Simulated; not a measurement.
# C₃H₈Cl₂GaN: a spread of methods and bases

Aim: run C₃H₈Cl₂GaN under a spread of inputs, and see what each costs and gives.

Program: an electronic-structure code, Gaussian basis. Level of theory: the settings change from run to run. These are calculated values, not measurements.

### 1 The relaxed structure

The structure was relaxed beforehand with PBE0-D4 in a triple-zeta def2 set.

15 atoms, charge 0, spin multiplicity 1.

Atoms are counted from 1 here; the program's logs count them from 0.

Bond lengths: C1–C2 1.522 Å, C1–H8 1.091 Å, C1–H9 1.095 Å, C1–H10 1.093 Å, C2–C3 1.522 Å, C2–N4 1.454 Å, C2–H11 1.096 Å, C3–H12 1.091 Å, C3–H13 1.093 Å, C3–H14 1.095 Å, N4–Ga5 1.791 Å, N4–H15 1.009 Å, Ga5–Cl6 2.128 Å, Ga5–Cl7 2.126 Å. Angles: C2–C1–H8 110.8°, C2–C1–H9 110.5°, C2–C1–H10 111.1°, H8–C1–H9 108.1°, H8–C1–H10 108.5°, H9–C1–H10 107.8°, C1–C2–C3 111.4°, C1–C2–N4 111.0°, C1–C2–H11 108.2°, C3–C2–N4 111.0°, C3–C2–H11 108.2°, N4–C2–H11 106.8°, C2–C3–H12 110.8°, C2–C3–H13 111.1°, C2–C3–H14 110.5°, H12–C3–H13 108.5°, H12–C3–H14 108.1°, H13–C3–H14 107.8° and more.

Coordinates:

```
C    -1.53949   -0.70869   -0.33762
C    -0.28489   -0.14440    0.31275
C     0.38867   -1.17518    1.20674
N     0.63960    0.36149   -0.68860
Ga    1.20308    2.05025   -0.88448
Cl    0.50806    3.56482    0.43827
Cl    2.56610    2.57842   -2.42807
H    -2.03323    0.04861   -0.94918
H    -1.28753   -1.55553   -0.98391
H    -2.24765   -1.06282    0.41553
H    -0.57684    0.70883    0.93499
H     1.26752   -0.74994    1.69466
H    -0.29688   -1.53477    1.97800
H     0.71216   -2.03939    0.61784
H     0.98130   -0.34166   -1.32694
```

### 2 r2SCAN0/def2-TZVPP

Options: atoms shaken by 0.15 Å.

in.yaml

```yaml
crystal:
  periodic: [false, false, false]
  atoms:
    - {symbol: C, position_ang: [-1.374564, -0.780321, -0.618015]}
    - {symbol: C, position_ang: [-0.315974, -0.217428, 0.386564]}
    - {symbol: C, position_ang: [0.549392, -1.163453, 1.151196]}
    - {symbol: N, position_ang: [0.561251, 0.215674, -0.700866]}
    - {symbol: Ga, position_ang: [1.119272, 1.826766, -0.993554]}
    - {symbol: Cl, position_ang: [0.629274, 3.564170, 0.319843]}
    - {symbol: Cl, position_ang: [2.461967, 2.622244, -2.460392]}
    - {symbol: H, position_ang: [-1.950980, -0.191227, -1.032585]}
    - {symbol: H, position_ang: [-1.303858, -1.508453, -0.644570]}
    - {symbol: H, position_ang: [-2.140032, -1.133505, 0.397883]}
    - {symbol: H, position_ang: [-0.755492, 0.827768, 1.152709]}
    - {symbol: H, position_ang: [1.142222, -0.817032, 1.821851]}
    - {symbol: H, position_ang: [-0.280680, -1.468740, 1.983969]}
    - {symbol: H, position_ang: [0.743239, -2.216105, 0.615584]}
    - {symbol: H, position_ang: [1.318223, 0.036899, -1.320704]}
basis:
  gaussian: {orbitals: def2-TZVPP}
hamiltonian: {xc: {name: r2SCAN0}}
```

The run is started by

```console
dft run in.yaml --threads 2 --pin off --events-out ev --progress --plain --max-ram 32768MiB --backend cuda --devices 0, --max-vram 18GiB
```

The log of the run:

```text
Functional definition: r2SCAN0
  name "r2SCAN0"
  cite "Bursch, Neugebauer, Ehlert & Grimme, J. Chem. Phys. 156, 134105 (2022) doi:10.1063/5.0086040"
  cite "Furness, Kaplan, Ning, Perdew & Sun, J. Phys. Chem. Lett. 11, 8208 (2020) doi:10.1021/acs.jpclett.0c02405"
  cite "Furness, Kaplan, Ning, Perdew & Sun, J. Phys. Chem. Lett. 11, 9248 (2020) doi:10.1021/acs.jpclett.0c03077"
  parent r2scan
  parameter a = 0.25
  parameter k0 = 0.174
  parameter k1 = 0.065
  parameter a1 = 4.9479
  exchange = (1 - a)*r2scan_x(k0 = k0, k1 = k1, a1 = a1) + a*exact_x
  correlation = r2scan_c
2230 factors; their error is unknown
mean field evaluation 1: about -82127.3304 eV, gradient 8.9e1 eV
mean field evaluation 2: about -82086.6017 eV, gradient 1.5e2 eV
mean field evaluation 4: about -82143.7325 eV, gradient 8.5e0 eV
mean field evaluation 8: about -82143.8802 eV, gradient 3.2e-1 eV
mean field evaluation 16: about -82144.1200 eV, gradient 7.2e-4 eV
mean field -82144.12000284 eV, -3018.7407308200 hartree, gradient 1.2e-5 eV, S^2 0.000000; 0 other end points of the search recorded, 0 dependent functions left out
reference -82144.12001447 eV, -3018.7407312474 hartree; 49, 49 occupied and 319, 319 virtual orbitals, 2230 factors
Total energy: -82144.12001447 eV, -3018.7407312474 hartree
```

Run time: 15 s. Hardware: 1 × H100 (card shared with other runs) with 2 threads of AMD EPYC 7R13, shared host; peak host memory 0.89 GiB.

### 3 r2SCAN0/pcseg-2

Options: the search for lower states set to off.

in.yaml

```yaml
crystal:
  periodic: [false, false, false]
  atoms:
    - {symbol: C, position_ang: [-1.539491, -0.708695, -0.337619]}
    - {symbol: C, position_ang: [-0.284887, -0.144398, 0.312752]}
    - {symbol: C, position_ang: [0.388668, -1.175184, 1.206743]}
    - {symbol: N, position_ang: [0.639605, 0.361488, -0.688604]}
    - {symbol: Ga, position_ang: [1.203079, 2.050251, -0.884476]}
    - {symbol: Cl, position_ang: [0.508062, 3.564818, 0.438270]}
    - {symbol: Cl, position_ang: [2.566105, 2.578415, -2.428067]}
    - {symbol: H, position_ang: [-2.033231, 0.048613, -0.949180]}
    - {symbol: H, position_ang: [-1.287529, -1.555534, -0.983908]}
    - {symbol: H, position_ang: [-2.247649, -1.062816, 0.415526]}
    - {symbol: H, position_ang: [-0.576841, 0.708830, 0.934990]}
    - {symbol: H, position_ang: [1.267523, -0.749945, 1.694661]}
    - {symbol: H, position_ang: [-0.296881, -1.534766, 1.978004]}
    - {symbol: H, position_ang: [0.712164, -2.039391, 0.617837]}
    - {symbol: H, position_ang: [0.981295, -0.341665, -1.326940]}
basis:
  gaussian: {orbitals: pcseg-2}
hamiltonian: {xc: {name: r2SCAN0}}
scf: {lower_state_search: off}
output: {forces: true}
```

Launched as before.

The log of the run (excerpt; [...] marks lines left out):

```text
Functional definition: r2SCAN0
  name "r2SCAN0"
  cite "Bursch, Neugebauer, Ehlert & Grimme, J. Chem. Phys. 156, 134105 (2022) doi:10.1063/5.0086040"
  cite "Furness, Kaplan, Ning, Perdew & Sun, J. Phys. Chem. Lett. 11, 8208 (2020) doi:10.1021/acs.jpclett.0c02405"
  cite "Furness, Kaplan, Ning, Perdew & Sun, J. Phys. Chem. Lett. 11, 9248 (2020) doi:10.1021/acs.jpclett.0c03077"
  parent r2scan
[...]
1998 factors; their error is unknown
[...]
mean field -82156.42152087 eV, -3019.1928032694 hartree, gradient 6.4e-6 eV, S^2 0.000000; 0 other end points of the search recorded, 0 dependent functions left out
[...]
reference -82156.42153629 eV, -3019.1928038361 hartree; 49, 49 occupied and 294, 294 virtual orbitals, 1998 factors
Total energy: -82156.42153629 eV, -3019.1928038361 hartree
Atom 0 at    -1.539491    -0.708695    -0.337619 Å, force    -0.106552    -0.055412    -0.055181 eV/Å
[...]
Atom 7 at    -2.033231     0.048613    -0.949180 Å, force     0.090628    -0.134334     0.108628 eV/Å
Atom 8 at    -1.287529    -1.555534    -0.983908 Å, force    -0.032015     0.149509     0.114241 eV/Å
Atom 9 at    -2.247649    -1.062816     0.415526 Å, force     0.132423     0.063428    -0.128582 eV/Å
Atom 10 at    -0.576841     0.708830     0.934990 Å, force     0.052182    -0.146836    -0.109485 eV/Å
Atom 11 at     1.267523    -0.749945     1.694661 Å, force    -0.156197    -0.074554    -0.089416 eV/Å
Atom 12 at    -0.296881    -1.534766     1.978004 Å, force     0.115855     0.067481    -0.141842 eV/Å
Atom 13 at     0.712164    -2.039391     0.617837 Å, force    -0.059378     0.156462     0.091933 eV/Å
Atom 14 at     0.981295    -0.341665    -1.326940 Å, force    -0.085380     0.144632     0.150151 eV/Å
Dipole moment:    -0.212543    -0.566404     0.095153 e Å
Checks for a lower state left out: stability, starts, cluster_reference, orbital_swaps, neighbouring_geometries, increment
```

It took 12 s on 1 × H100 (card shared with other runs) with 2 threads of AMD EPYC 7R13, shared host; peak host memory 0.99 GiB.

Largest force 0.225 eV/Å, dipole 2.94 D.

### 4 r2SCAN/def2-mTZVPP

Options: rVV10 dispersion, the search for lower states set to full.

Changes to in.yaml since step 3:

```diff
@@ -19,5 +19,5 @@
 basis:
-  gaussian: {orbitals: pcseg-2}
-hamiltonian: {xc: {name: r2SCAN0}}
-scf: {lower_state_search: off}
+  gaussian: {orbitals: def2-mTZVPP}
+hamiltonian: {xc: {name: r2SCAN}, dispersion: rvv10}
+scf: {lower_state_search: full}
 output: {forces: true}
```

The run is started by

```console
dft run in.yaml --threads 2 --pin off --events-out ev --progress --plain --max-ram 32768MiB --backend cpu
```

The log of the run (excerpt; [...] marks lines left out):

```text
Functional definition: r2SCAN+rVV10
  name "r2SCAN+rVV10"
  cite "Furness, Kaplan, Ning, Perdew & Sun, J. Phys. Chem. Lett. 11, 8208 (2020) doi:10.1021/acs.jpclett.0c02405"
  cite "Furness, Kaplan, Ning, Perdew & Sun, J. Phys. Chem. Lett. 11, 9248 (2020) doi:10.1021/acs.jpclett.0c03077"
  cite "Vydrov & Van Voorhis, J. Chem. Phys. 133, 244103 (2010) doi:10.1063/1.3521275"
  cite "Sabatini, Gorni & de Gironcoli, Phys. Rev. B 87, 041108(R) (2013) doi:10.1103/PhysRevB.87.041108"
  cite "Ning et al., Phys. Rev. B 106, 075422 (2022) doi:10.1103/PhysRevB.106.075422"
  parent "r2scan"
[...]
2069 factors; their error is unknown
[...]
mean field -82152.11159374 eV, -3019.0344163687 hartree, gradient 5.8e-5 eV, S^2 0.000000; 0 other end points of the search recorded, 0 dependent functions left out
[...]
Atom 5 at     0.508062     3.564818     0.438270 Å, force    -0.050136     0.092832     0.090831 eV/Å
Atom 6 at     2.566105     2.578415    -2.428067 Å, force     0.094019     0.027765    -0.108635 eV/Å
Atom 7 at    -2.033231     0.048613    -0.949180 Å, force    -0.016181     0.030142    -0.027417 eV/Å
Atom 8 at    -1.287529    -1.555534    -0.983908 Å, force     0.013944    -0.034370    -0.022612 eV/Å
Atom 9 at    -2.247649    -1.062816     0.415526 Å, force    -0.022108    -0.015471     0.034286 eV/Å
Atom 10 at    -0.576841     0.708830     0.934990 Å, force    -0.008886     0.060965     0.029511 eV/Å
Atom 11 at     1.267523    -0.749945     1.694661 Å, force     0.037644     0.017176     0.015396 eV/Å
Atom 12 at    -0.296881    -1.534766     1.978004 Å, force    -0.032800    -0.012827     0.025722 eV/Å
Atom 13 at     0.712164    -2.039391     0.617837 Å, force     0.009129    -0.032886    -0.026834 eV/Å
Atom 14 at     0.981295    -0.341665    -1.326940 Å, force     0.047732    -0.114871    -0.094204 eV/Å
Dipole moment:    -0.220639    -0.583851     0.099997 e Å
```

Wall time 13 s (2 threads of AMD EPYC 7R13, shared host); peak memory 0.76 GiB.

Largest force 0.255 eV/Å, dipole 3.04 D.

### 5 PBE0/def2-SVP

Options: charge +1, multiplicity 2, D4 dispersion.

Changes to in.yaml since step 4:

```diff
@@ -19,5 +19,5 @@
 basis:
-  gaussian: {orbitals: def2-mTZVPP}
-hamiltonian: {xc: {name: r2SCAN}, dispersion: rvv10}
-scf: {lower_state_search: full}
-output: {forces: true}
+  gaussian: {orbitals: def2-SVP}
+total_charge: 1
+magnetization: {spin_polarized: true, initial_magnetization: 1}
+hamiltonian: {xc: {name: PBE0}, dispersion: d4}
```

Same command.

The log of the run:

```text
Functional definition: PBE0
  name "PBE0"
  cite "Adamo & Barone, J. Chem. Phys. 110, 6158 (1999) doi:10.1063/1.478522"
  cite "Perdew, Burke & Ernzerhof, Phys. Rev. Lett. 77, 3865 (1996) doi:10.1103/PhysRevLett.77.3865"
  parent pbe
  parameter a = 0.25
  parameter kappa = 0.804
  parameter beta = 0.06672455060314922
  exchange = (1 - a)*pbe_x(kappa = kappa, mu = beta*pi^2/3) + a*exact_x
  correlation = pbe_c(beta = beta)
1629 factors; integrals over basis functions are off by at most 1.3e-3 eV
mean field evaluation 1: about -82091.0865 eV, gradient 6.0e1 eV
mean field evaluation 2: about -81982.5229 eV, gradient 1.4e2 eV
mean field evaluation 4: about -82106.6641 eV, gradient 2.7e1 eV
mean field evaluation 8: about -82110.8680 eV, gradient 1.5e0 eV
mean field evaluation 16: about -82111.1114 eV, gradient 1.0e-2 eV
mean field -82111.11142227 eV, -3017.5276878581 hartree, gradient 5.3e-5 eV, S^2 0.755439; 0 other end points of the search recorded, 0 dependent functions left out
reference -82111.11145714 eV, -3017.5276891395 hartree; 49, 48 occupied and 115, 116 virtual orbitals, 1629 factors
Total energy: -82111.44260315 eV, -3017.5398585310 hartree
```

Run time: 10 s. Hardware: 2 threads of AMD EPYC 7R13, shared host; peak memory 0.8 GiB.

⟨S²⟩ 0.755.

### 6 BHLYP/aug-cc-pVDZ

Set apart from the defaults: coordinates scaled by 0.96, a point charge of 0.50 e beside it, D3(BJ) dispersion, high accuracy.

in.yaml

```yaml
crystal:
  periodic: [false, false, false]
  atoms:
    - {symbol: C, position_ang: [-1.477911, -0.680347, -0.324115]}
    - {symbol: C, position_ang: [-0.273492, -0.138623, 0.300242]}
    - {symbol: C, position_ang: [0.373121, -1.128177, 1.158474]}
    - {symbol: N, position_ang: [0.614020, 0.347029, -0.661059]}
    - {symbol: Ga, position_ang: [1.154956, 1.968241, -0.849097]}
    - {symbol: Cl, position_ang: [0.487739, 3.422225, 0.420739]}
    - {symbol: Cl, position_ang: [2.463460, 2.475279, -2.330944]}
    - {symbol: H, position_ang: [-1.951902, 0.046668, -0.911213]}
    - {symbol: H, position_ang: [-1.236028, -1.493313, -0.944551]}
    - {symbol: H, position_ang: [-2.157743, -1.020303, 0.398905]}
    - {symbol: H, position_ang: [-0.553767, 0.680477, 0.897590]}
    - {symbol: H, position_ang: [1.216822, -0.719947, 1.626875]}
    - {symbol: H, position_ang: [-0.285006, -1.473376, 1.898883]}
    - {symbol: H, position_ang: [0.683677, -1.957815, 0.593124]}
    - {symbol: H, position_ang: [0.942043, -0.327999, -1.273863]}
basis:
  gaussian: {orbitals: aug-cc-pVDZ, point_charges: [{charge: 0.50, position_ang: [6.433, -0.457, 0.825]}]}
hamiltonian: {xc: {name: BHLYP}, dispersion: d3bj}
accuracy: high
output: {forces: true}
```

The command is unchanged.

The log of the run (excerpt; [...] marks lines left out):

```text
Functional definition: BHLYP
  name "BHLYP"
  cite "Becke, J. Chem. Phys. 98, 1372 (1993) doi:10.1063/1.464304"
  cite "Becke, Phys. Rev. A 38, 3098 (1988) doi:10.1103/PhysRevA.38.3098"
  cite "Lee, Yang & Parr, Phys. Rev. B 37, 785 (1988) doi:10.1103/PhysRevB.37.785"
[...]
4968 factors; integrals over basis functions are off by at most 4.3e-9 eV
[...]
mean field -82154.41073230 eV, -3019.1189081523 hartree, gradient 7.5e-8 eV, S^2 0.000000; 0 other end points of the search recorded, 0 dependent functions left out
[...]
reference -82154.41077352 eV, -3019.1189096670 hartree; 49, 49 occupied and 205, 205 virtual orbitals, 4968 factors
Total energy: -82154.99839127 eV, -3019.1405042212 hartree
Atom 0 at    -1.477911    -0.680347    -0.324115 Å, force    -0.444138    -0.109837    -0.098691 eV/Å
[...]
Atom 5 at     0.487739     3.422225     0.420739 Å, force    -0.656823     1.501499     1.324178 eV/Å
Atom 6 at     2.463460     2.475279    -2.330944 Å, force     1.464993     0.506833    -1.574261 eV/Å
Atom 7 at    -1.951902     0.046668    -0.911213 Å, force    -0.800025     1.140350    -0.956459 eV/Å
Atom 8 at    -1.236028    -1.493313    -0.944551 Å, force     0.348688    -1.302341    -1.008579 eV/Å
Atom 9 at    -2.157743    -1.020303     0.398905 Å, force    -1.131241    -0.553983     1.113917 eV/Å
Atom 10 at    -0.553767     0.680477     0.897590 Å, force    -0.480547     1.246322     0.979427 eV/Å
Atom 11 at     1.216822    -0.719947     1.626875 Å, force     1.383949     0.644844     0.804937 eV/Å
Atom 12 at    -0.285006    -1.473376     1.898883 Å, force    -1.001096    -0.589117     1.213274 eV/Å
Atom 13 at     0.683677    -1.957815     0.593124 Å, force     0.503140    -1.353213    -0.885831 eV/Å
Atom 14 at     0.942043    -0.327999    -1.273863 Å, force     0.619585    -1.363865    -1.267149 eV/Å
Dipole moment:    -0.319416    -0.484924     0.068626 e Å
```

Wall time 64 s (2 threads of AMD EPYC 7R13, shared host); peak memory 2.6 GiB.

Largest force 2.209 eV/Å, dipole 2.81 D.

(Continued in part 2 of 2.)
